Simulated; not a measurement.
# In2GaAs3: element swaps in one structure

What happens to the structure of In2GaAs3 under In → B? Each swap replaces an element on all its sites; cell and atoms are relaxed again.

Computed with an electronic-structure code (DFT r2SCAN, scalar-relativistic, plane waves, PAW, unless a step's input says otherwise).

2 further runs of the same task are left out: 2 set aside as unsound or not needed.

## (1) The structure to begin with

It takes space group I-4m2 (No. 119, tetragonal). Conventional cell: a = 4.206 Å, b = 4.206 Å, c = 17.982 Å, α = 90.00°, β = 90.00°, γ = 90.00°. In (site symmetry 2mm) is surrounded by 4 As at 2.62 to 2.63 Å. Ga (site symmetry -4m2) is surrounded by 4 As at 2.50 Å. As (site symmetry -4m2) has 4 In at 2.62 Å as nearest neighbours. Around As (site symmetry 2mm) lie 2 Ga at 2.50 Å and 2 In at 2.63 Å.

Structure file:

```cif
data_structure
_symmetry_space_group_name_H-M 'P 1'
_symmetry_Int_Tables_number 1
_cell_length_a 9.4702
_cell_length_b 9.4702
_cell_length_c 9.4702
_cell_angle_alpha 154.336
_cell_angle_beta 154.336
_cell_angle_gamma 36.611
_cell_volume 159.09
loop_
_atom_site_label
_atom_site_type_symbol
_atom_site_fract_x
_atom_site_fract_y
_atom_site_fract_z
_atom_site_occupancy
In1 In 0.33722 0.33722 0.00000 1
In2 In 0.66278 0.66278 0.00000 1
Ga1 Ga 0.00000 0.00000 0.00000 1
As1 As 0.25000 0.75000 0.50000 1
As2 As 0.57492 0.07492 0.50000 1
As3 As 0.92508 0.42508 0.50000 1
```

It goes back to an entry of the Materials Project, which need not be the stable form.

It is the result of an earlier relaxation at this level (volume 26.51 Å³/atom; gap on the mesh: 0.20 eV).

## (2) Seeking the band edges

Input file input.yaml:

```yaml
crystal:
  lattice:
    - [-2.1032315677, 2.1032315677, 8.9909967011]
    - [2.1032315677, -2.1032315677, 8.9909967011]
    - [2.1032315677, 2.1032315677, -8.9909967011]
  atoms:
    - { symbol: In, position: [0.3372191528, 0.3372191528, 0.0] }
    - { symbol: In, position: [0.6627808472, 0.6627808472, 0.0] }
    - { symbol: Ga, position: [0.0, 0.0, 0.0] }
    - { symbol: As, position: [0.25, 0.75, 0.5] }
    - { symbol: As, position: [0.5749206184, 0.0749206184, 0.5] }
    - { symbol: As, position: [0.9250793816, 0.4250793816, 0.5] }
basis:
  ecutwfc: 500
kpoints:
  mp_grid: { grid: [12, 12, 12] }
  band_path: { path: [VBM, CBM], npoints: 2 }
hamiltonian:
  xc: r2scan
scf:
  occupations: { method: gaussian, width: 0.01 }
output:
  forces: true
  stress: true
  eigenvalues: true
checkpoint:
  read: start.run
  write: ck
  compress: false
  write_wavefunctions: false
  write_every: 100000
```

Started as:

```sh
$ dft run input.yaml --threads 1 --pin off --max-ram 2560MiB --backend cpu --events-out ev --progress --plain --runs-dir out
```

What it wrote:

```text
Warning: RAYON_NUM_THREADS=1 ignored (pool sized by the plan → 1); use --threads N
basis.fft_grid_basis auto: the FFT boxes are laid along the combinations [[1, 0, 1], [0, 1, 1], [0, 0, 1]] of the cell's own vectors, 4.206, 4.206 and 9.470 Å long. The dense box has 32×32×72 points. Along the cell's own vectors, as sized, it would have 72×72×72, 5.06 times as many. Of the 8 symmetry operations that the crystal satisfies within crystal.symmetry.tolerance (time reversal apart; of a slab, those that keep its plane) the dense box along the cell's own vectors carries 8, and the one as laid loses 6 of those. basis.fft_grid_basis: typed keeps the cell's own vectors: state it where this run's energies or levels are differenced outside the engine with another run's, or held beside a run that keeps those vectors.
Engine: dft, x86_64-unknown-linux-gnu
Pseudopotentials: kind: paw
Pseudopotential: In, paw, valence charge 13, recommended cutoff 500 eV (meta_gga), In.paw
Pseudopotential: Ga, paw, valence charge 13, recommended cutoff 500 eV (meta_gga), Ga.paw
Pseudopotential: As, paw, valence charge 15, recommended cutoff 500 eV (meta_gga), As.paw
Functional definition: r2SCAN
  parameter k0 = 0.174
  parameter k1 = 0.065
  parameter a1 = 4.9479
  exchange = r2scan_x(k0 = k0, k1 = k1, a1 = a1)
  correlation = r2scan_c
Crystal: 6 atoms, lattice volume = 159.090 Å³
Basis set: ecut = 500 eV, 4041 PW (Γ), FFT grids on a1+a3, a2+a3, a3, exchange–correlation on 128×128×288 points (64 copies of the dense FFT grid, shifted against one another)
Bands: 51, of which v1, the nominal top of the filled ones, is band 42 counted from 1 (41 counted from 0)
Symmetry: 8 space group operations
Space group: I-4m2 (ITA 119), of the structure as read, at distance tolerance 5.4e-5 Å
k-points: 163 of 1728 (time reversal used)
Non-local potential: In, projectors of the file, l = 0: 2, l = 1: 2, l = 2: 2, l = 3: 2
Non-local potential: Ga, projectors of the file, l = 0: 2, l = 1: 2, l = 2: 3, l = 3: 1
Non-local potential: As, projectors of the file, l = 0: 2, l = 1: 2, l = 2: 3, l = 3: 1
PAW form: soft (Blöchl's): semilocal exchange-correlation on the pseudo side does not see the compensation charge
PAW frozen core: In, regenerated for the run's functional (the file was generated under x = pbe(κ = 0.804, μ = 0.2195149727645171), c = pbe(β = 0.06672455060314922))
PAW frozen core: Ga, regenerated for the run's functional (the file was generated under x = pbe(κ = 0.804, μ = 0.2195149727645171), c = pbe(β = 0.06672455060314922))
PAW frozen core: As, regenerated for the run's functional (the file was generated under x = pbe(κ = 0.804, μ = 0.2195149727645171), c = pbe(β = 0.06672455060314922))
PAW one-centre angular grid: In, 590 points (default); XC on 289 of its mesh's 2783 points in the sphere
PAW one-centre angular grid: Ga, 590 points (default); XC on 160 Gauss nodes
PAW one-centre angular grid: As, 590 points (default); XC on 160 Gauss nodes
Initial density: read from a saved state, or passed on in memory by an earlier SCF of this step, an earlier step, the calling program or the single point that the run made first
Initial wavefunctions: pseudopotential atomic-orbital guess
Functional: x = r2scan, c = r2scan; τ floored in thin density (d = 2e-4 eV/Å³)
iter 1 solved again at ethr=8.88e-8 eV; its pass at ethr=3.10e-3 eV (dr2=7.46e-5 eV) is discarded
SCF iter   1: F=—  HF=-29609.989579 eV  |F-HF|=—  |Δ(HF+E_count)|=         —  Δρ=1.24e-7  dr2=3.67e-11  dr2_τ=6.96e-13  ethr=8.88e-8  ⟨swp⟩=3.2  Hψ=55378  notcnv=0
eigensolver tolerance schedule: the retry pair's looser diagonalisation over-reported the residual by 2030435.80 of it (diagonalisation noise at an unbounded share of the residual, at the tolerance the schedule requests for it); recorded, not acted on — ethr = c·dr2/N_el stays at c = 1.0e-1
preconditioner: auto → Resta (q_TF=auto, 2.453 Å⁻¹)  ε∞=3.1  [insulator: Δε(μ)=0.196 eV  Ē_g=14.805 eV  σ=0.010 eV  W_gap=1.00  n_scr=42 (ndim 8)  ℏωp=21.6 eV  f_vac=0.097  D(μ)=0.00/eV (n_scr^D=0)  ε∞_Penn≈3.1]
SCF iter   2: F=-29609.989579 eV  HF=-29609.989579 eV  |F-HF|=7.28e-11  |Δ(HF+E_count)|=   6.39e-8  Δρ=8.75e-8  dr2=2.22e-11  dr2_τ=9.42e-13  ethr=1.00e-12  ⟨swp⟩=6.0  Hψ=34140  notcnv=0
SCF 1 converged in 2 iterations: F = -29609.989579 eV  dr2 = 2.22e-11
NSCF: frozen V_eff on 30 k-points
NSCF: frozen V_eff on 30 k-points
NSCF: frozen V_eff on 30 k-points
NSCF: frozen V_eff on 26 k-points
NSCF: frozen V_eff on 12 k-points
NSCF: frozen V_eff on 18 k-points
NSCF: frozen V_eff on 16 k-points
NSCF: frozen V_eff on 12 k-points
NSCF: frozen V_eff on 10 k-points
NSCF: frozen V_eff on 14 k-points
NSCF: frozen V_eff on 10 k-points
NSCF: frozen V_eff on 3 k-points
NSCF: frozen V_eff on 2 k-points
NSCF: frozen V_eff on 3 k-points
SCF converged after 2 iterations
Free energy (F): -29609.989579 eV
Harris-Foulkes:  -29609.989579 eV  (|F-HF|=7.28e-11)
Internal energy: -29609.989579 eV  (E = F + TS)
E sigma→0 (E₀):  -29609.989579 eV
Fermi energy:    7.570700 eV
--- Per-component energies (eV) ---
  E_band       = -1013.369920
  E_kinetic    = 910.246817
  E_local      = -10644.979215  (includes V_loc(G=0)·N_el)
  E_nonlocal   = -846.827733
  E_hartree    = 5228.177445
  E_xc         = -685.775134
  E_vxc        = -524.467938  (∫ρ·V_xc dr)
  E_paw        = -15918.445783  (= ΣΔE_a)
  E_vpaw       = -394.719450  (= ΣTr[D̂ρ^β])
  E_aug_tail   = -0.000044  (compensation charges beyond the density's cutoff)
  E_vtau       = 31.022909  (kinetic-family band-sum trace: ∫τ·v_τ [+ j·A + Jᵃ·Aᵃ] dr)
  E_ewald      = -7649.291731
  E_core_change = -3.094201  (= ΣΔE_core)
  E_smearing   = -0.000000  (= −TS)
  E_closure    = -0.000000  (closes the sum)
  Σ components = -29609.989579   (vs F -29609.989579, Δ=0.00e0)
--- Forces (eV/Å), atoms counted from 1 ---
  atom   1  In    -0.00000000    -0.00000000     0.00037792
  atom   2  In    -0.00000000     0.00000000    -0.00037792
  atom   3  Ga    -0.00000000     0.00000000     0.00000000
  atom   4  As     0.00000000     0.00000000     0.00000000
  atom   5  As     0.00000000    -0.00000000     0.00034454
  atom   6  As     0.00000000     0.00000000    -0.00034454
  max |Σ_I F_I| component: 3.14e-17 eV/Å
--- Stress (GPa, compression-positive) ---
       -0.007024       0.000000      -0.000000
        0.000000      -0.007024       0.000000
       -0.000000       0.000000      -0.007511
  P = ⅓ Tr σ = -0.0072 GPa (-0.072 kbar)
--- Band table (eV; the first three rows and the last of 163) ---
  k-point 0: bands = ["-28.2458", "-28.2458", "-28.2458", "-28.2455", "-28.2367", "-28.2367", "-28.2319", "-28.2312", "-28.2291", "-28.2289", "-28.1364", "-28.1364", "-28.1290", "-28.1285", "-28.1186", "-7.8686", "-7.8036", "-7.8036", "-7.7689", "-7.7278", "-7.5697", "-7.4695", "-7.3900", "-7.3900", "-7.3501", "-7.3501", "-7.3010", "-7.2879", "-7.2826", "-7.2734", "-5.0273", "-3.6477", "-3.5184", "2.4154", "2.5136", "5.1393", "5.1393", "5.6988", "5.6988", "7.3418", "7.4727", "7.4727", "7.6684", "9.4477", "9.4649", "10.1820", "10.7070", "11.6439", "11.6439", "11.6781", "15.1890"]
  k-point 1: bands = ["-28.2459", "-28.2458", "-28.2457", "-28.2454", "-28.2368", "-28.2367", "-28.2319", "-28.2313", "-28.2290", "-28.2288", "-28.1364", "-28.1364", "-28.1290", "-28.1284", "-28.1186", "-7.8667", "-7.8084", "-7.8031", "-7.7674", "-7.7288", "-7.5649", "-7.4645", "-7.4012", "-7.3889", "-7.3552", "-7.3538", "-7.2974", "-7.2867", "-7.2837", "-7.2757", "-4.9252", "-3.5827", "-3.4678", "2.2876", "2.4088", "4.9594", "5.0295", "5.5914", "5.5944", "6.2561", "7.1093", "7.2033", "8.8821", "9.8770", "9.9466", "10.5559", "10.9594", "11.2819", "12.0138", "12.1168", "14.0546"]
  k-point 2: bands = ["-28.2461", "-28.2457", "-28.2454", "-28.2452", "-28.2369", "-28.2366", "-28.2319", "-28.2314", "-28.2289", "-28.2287", "-28.1364", "-28.1364", "-28.1289", "-28.1282", "-28.1187", "-7.8625", "-7.8204", "-7.8009", "-7.7643", "-7.7316", "-7.5567", "-7.4528", "-7.4262", "-7.3839", "-7.3647", "-7.3613", "-7.2908", "-7.2900", "-7.2813", "-7.2804", "-4.6302", "-3.4040", "-3.3321", "1.9583", "2.1714", "4.4425", "4.5993", "4.9819", "5.6219", "5.6254", "6.5441", "6.6347", "10.0215", "10.5947", "10.8178", "10.9821", "11.3530", "11.6235", "12.7049", "12.7729", "13.0964"]
  k-point 162: bands = ["-28.2458", "-28.2458", "-28.2458", "-28.2455", "-28.2367", "-28.2367", "-28.2319", "-28.2312", "-28.2291", "-28.2289", "-28.1364", "-28.1364", "-28.1290", "-28.1285", "-28.1186", "-7.8693", "-7.8036", "-7.8036", "-7.7689", "-7.7278", "-7.5574", "-7.4843", "-7.3917", "-7.3917", "-7.3485", "-7.3485", "-7.3018", "-7.2861", "-7.2827", "-7.2733", "-4.7718", "-4.4436", "-2.8333", "1.2423", "4.8090", "4.8656", "4.9243", "4.9243", "6.4513", "6.4513", "6.7597", "6.7597", "9.2026", "9.3034", "10.1768", "10.2967", "10.5543", "10.8569", "12.8482", "12.8482", "13.1358"]
```

Run time: 4.7 min. Hardware: 1 thread of Oxide Virtual Turin-like (Zen 5), shared host; peak memory 1.5 GiB.

start.run is the saved state of the run that this one goes on from.

bands.tsv puts the valence top at k = (0.000, 0.000, 0.000) and the conduction bottom at (0.000, 0.000, 0.000) (fractions of the reciprocal vectors), 0.196 eV apart.

## (3) Swap In → B

GaB2As3 starts from the relaxed positions of In2GaAs3, with all lengths scaled by 0.897, a guess from tabulated radii.

## (4) A first look at the start (GaB2As3)

Input file input.yaml:

```yaml
crystal:
  lattice:
    - [-1.886588256, 1.886588256, 8.0648793249]
    - [1.886588256, -1.886588256, 8.0648793249]
    - [1.886588256, 1.886588256, -8.0648793249]
  atoms:
    - { symbol: B, position: [0.3372191528, 0.3372191528, 0.0] }
    - { symbol: B, position: [0.6627808472, 0.6627808472, 0.0] }
    - { symbol: Ga, position: [0.0, 0.0, 0.0] }
    - { symbol: As, position: [0.25, 0.75, 0.5] }
    - { symbol: As, position: [0.5749206184, 0.0749206184, 0.5] }
    - { symbol: As, position: [0.9250793816, 0.4250793816, 0.5] }
basis:
  ecutwfc: 500
kpoints:
  mp_grid: { grid: [6, 6, 6] }
hamiltonian:
  xc: r2scan
scf:
  occupations: { method: gaussian, width: 0.1 }
output:
  forces: true
  stress: true
  eigenvalues: true
```

Started as:

```sh
$ dft run input.yaml --threads 1 --pin off --max-ram 2560MiB --backend cpu --events-out ev --progress --plain --runs-dir out
```

What it wrote, cut to the lines that bear on the results:

```text
Warning: RAYON_NUM_THREADS=1 ignored (pool sized by the plan → 1); use --threads N
[...]
Pseudopotentials: kind: paw
Pseudopotential: B, paw, valence charge 3, recommended cutoff 500 eV (meta_gga), B.paw
Pseudopotential: Ga, paw, valence charge 13, recommended cutoff 500 eV (meta_gga), Ga.paw
Pseudopotential: As, paw, valence charge 15, recommended cutoff 500 eV (meta_gga), As.paw
Functional definition: r2SCAN
[...]
Crystal: 6 atoms, lattice volume = 114.819 Å³
[...]
  atom   3  Ga    -0.00000000     0.00000000     0.00000000
  atom   4  As     0.00000000    -0.00000000    -0.00000000
  atom   5  As     0.00000000    -0.00000000     5.12489959
  atom   6  As     0.00000000     0.00000000    -5.12489959
[...]
--- Stress (GPa, compression-positive) ---
       -4.172142       0.000000       0.000000
        0.000000      -4.172142       0.000000
        0.000000       0.000000      -9.792825
  P = ⅓ Tr σ = -6.0457 GPa (-60.457 kbar)
--- Band table (eV; the first three rows and the last of 30) ---
[...]
```

Wall time 22 s (1 thread of Oxide Virtual Turin-like (Zen 5), shared host); peak memory 0.67 GiB.

Read-out: pressure -6.0 GPa, largest force 5.12 eV/Å, gap on this mesh 1.02 eV. Stress or forces are large, so a loose relaxation on a coarse mesh comes first.

[end of part 1 of 3]
